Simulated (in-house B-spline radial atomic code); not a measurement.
# Th⁸⁷⁺: ionisation energy by several methods

Aim: the ionisation energy of Th⁸⁷⁺ by several methods, each as the difference of two self-consistent energies (Th⁸⁷⁺ and the next ion, 1s2).

Method: Dirac-Coulomb, several functionals; spherical all-electron atom at the radial basis limit. Code: in-house B-spline radial atomic code version 1.

### Step 1. The system

| Item | Value |
| --- | --- |
| element | thorium (Z = 90) |
| charge | +87 |
| electrons | 3 |
| configuration | [He] 2s1 |
| nucleus | Fermi, rms radius 5.785 fm |

The outer shells:

[He] 2s1
```
[He] core
2s [↑ ]
```

The boxes only draw the filling; these runs are spin-restricted and spherical.

### Step 2. AM05, a GGA

Settings of the run:

```ini
Z = 90
electrons = 3.0
configuration = [He] 2s1
hamiltonian = dirac
method = am05
spin_polarised = False
nucleus = fermi
rms_radius = 5.7848
mass_number = 232
atomic_mass = 232.038053606
speed_of_light = 137.035999084
```

From the run's result record (rounded, not every field):

```text
{
  "status": "converged",
  "scf [iteration, energy, orbital gradient]": [
    [1, -10290.3664436, 9.51],
    [2, -10293.8215661, 0.0975],
    [3, -10293.8217533, 0.0483],
    [4, -10293.8217992, 0.0239],
    [5, -10293.8218142, 0.000214],
    [6, -10293.8218142, 1.74e-07]
  ],
  "energy [hartree]": {"total": -10293.8218142, "kinetic": 13636.9597167, "nuclear": -24051.2846727, "coulomb": 192.112837864, "xc": -71.6096961412},
  "breit [hartree]": {"gaunt": 12.61192, "retardation": -0.1660545, "frequency_dependence": 0.02122788},
  "qed [hartree]": {"self_energy": 25.75484, "uehling": -6.535405, "wichmann_kroll": 0.3379665},
  "recoil [hartree]": 0.02433646,
  "total_with_corrections [hartree]": -10261.7729824,
  "orbitals [hartree, bohr; first row names the columns]": [
    ["name", "occ", "eps", "<r>", "<r^2>", "<1/r>", "r_max", "density_at_nucleus", "small_component", "breit_shift", "self_energy", "hyperfine_A/g_I (MHz)"],
    ["1s1/2", 2.0, -4492.5719, 0.014052, 0.00027624, 118.13, 0.0084397, 1866300.0, 0.12145, 11.79, 11.831, 398190000.0],
    ["2s1/2", 1.0, -1138.2613, 0.056148, 0.0037899, 31.086, 0.048934, 337120.0, 0.030668, 1.3115, 2.0938, 66528000.0]
  ],
  "sum_r [bohr^k]": {"-1": 267.3459, "1": 0.08425114, "2": 0.004342413},
  "density_at_nucleus [bohr^-3]": 4069656.0,
  "radius_at_0.001 [bohr]": 0.2224,
  "radius_enclosing [bohr]": {"0.5": 0.01728, "0.9": 0.06593, "0.99": 0.1072},
  "slater [hartree]": {"F0(1s1/2,1s1/2)": 68.245, "F0(1s1/2,2s1/2)": 23.762, "G0(1s1/2,2s1/2)": 3.1911, "F0(2s1/2,2s1/2)": 16.198},
  "ionisation_energy [hartree]": 1144.9683,
  "ionisation_energy_with_corrections [hartree]": 1142.12339
}
```

Run time: 0.12 s. Hardware: 1 thread, shared host.

The run also solves the next ion with the same method; the record keeps the difference, ionisation_energy. radius_at_0.001 is where the density falls to 0.001 electrons per bohr³.

Radial density 4πr²n(r) and radial functions P(r) = rR(r):

```
r (bohr)     4πr²n   1s1/2    2s1/2
0.000815     13.59  2.3456   0.9849
 0.00109     20.14  2.8539   1.1919
 0.00145     29.10  3.4304   1.4220
 0.00194     41.38  4.0924   1.6776
 0.00259     56.92  4.8038   1.9374
 0.00345     75.06  5.5238   2.1734
 0.00461     94.06  6.1976   2.3439
 0.00615     109.6  6.7128   2.3766
 0.00821     116.0  6.9440   2.1806
  0.0110     107.8  6.7484   1.6435
  0.0146     85.14  6.0580   0.7218
  0.0195     54.89  4.8658  -0.6213
  0.0260     31.01  3.3848  -2.1820
  0.0348     21.31  1.9241  -3.5898
  0.0464     20.05  0.8502  -4.2806
  0.0619     15.70  0.2657  -3.9207
  0.0826     7.344  0.0523  -2.6872
   0.110     1.728  0.0057  -1.3013
   0.147    0.1609  0.0003  -0.3966
   0.197  0.004345  0.0000  -0.0651
```

Clear maxima of the radial density (full grid of the record): 0.0082 bohr.

### Step 3. LDA (PW92)

Changes to the settings of step 2:

```diff
@@ -4,3 +4,3 @@
 hamiltonian = dirac
-method = am05
+method = lda,pw
 spin_polarised = False
```

Main fields:

```text
{
  "status": "converged",
  "iterations": 6,
  "energy [hartree]": {"total": -10291.5739837, "kinetic": 13632.899792, "nuclear": -24047.2119295, "coulomb": 192.089808048, "xc": -69.3516541499},
  "breit [hartree]": {"gaunt": 12.60761, "retardation": -0.1660992, "frequency_dependence": 0.021234},
  "qed [hartree]": {"self_energy": 25.74322, "uehling": -6.531929, "wichmann_kroll": 0.3378364},
  "recoil [hartree]": 0.02433114,
  "total_with_corrections [hartree]": -10259.5377776,
  "orbitals [hartree, bohr; first row names the columns]": [
    ["name", "occ", "eps", "<r>"],
    ["1s1/2", 2.0, -4492.1052, 0.014054],
    ["2s1/2", 1.0, -1138.2627, 0.056147]
  ],
  "sum_r [bohr^k]": {"-1": 267.3005, "1": 0.08425528, "2": 0.004342581},
  "ionisation_energy [hartree]": 1144.98107,
  "ionisation_energy_with_corrections [hartree]": 1142.13662
}
```

Wall time 0.09 s (1 thread, shared host).

### Step 4. Results

| method | rung | total energy (hartree) | ΔSCF (eV) | with Breit, QED, recoil (eV) | −ε highest (eV) | corrected ΔSCF less tabulated (eV) |
| --- | --- | --- | --- | --- | --- | --- |
| LDA (PW92) | LDA | -10291.5740 | 31156.5 | 31079.1 | 30973.7 (2s1/2) | -43.7 |
| AM05 | GGA | -10293.8218 | 31156.2 | 31078.8 | 30973.7 (2s1/2) | -44.0 |

**Reading.** Against the tabulated ionisation energy, 31122.8 ± 0.6 eV (tabulated theoretical; NIST Atomic Spectra Database), the best here is LDA (PW92) (-43.7 eV) and the worst AM05 (-44.0 eV, or 0.14 %). All methods miss on the same side by much the same amount, which points to something that they share. Open shells are averaged (over orientations, and over spins where the run is restricted), while tables refer to the lowest levels.

Members of this set that are not shown: 2 used exact exchange with fractional occupations of an open shell, which is unsound here.

Cost against accuracy (CPU time on one thread of a shared host; * marks runs that also wrote radial tables):

| method | CPU time | miss (eV) |
| --- | --- | --- |
| LDA (PW92) | 0.09 s | -43.7 |
| AM05* | 0.12 s | -44.0 |
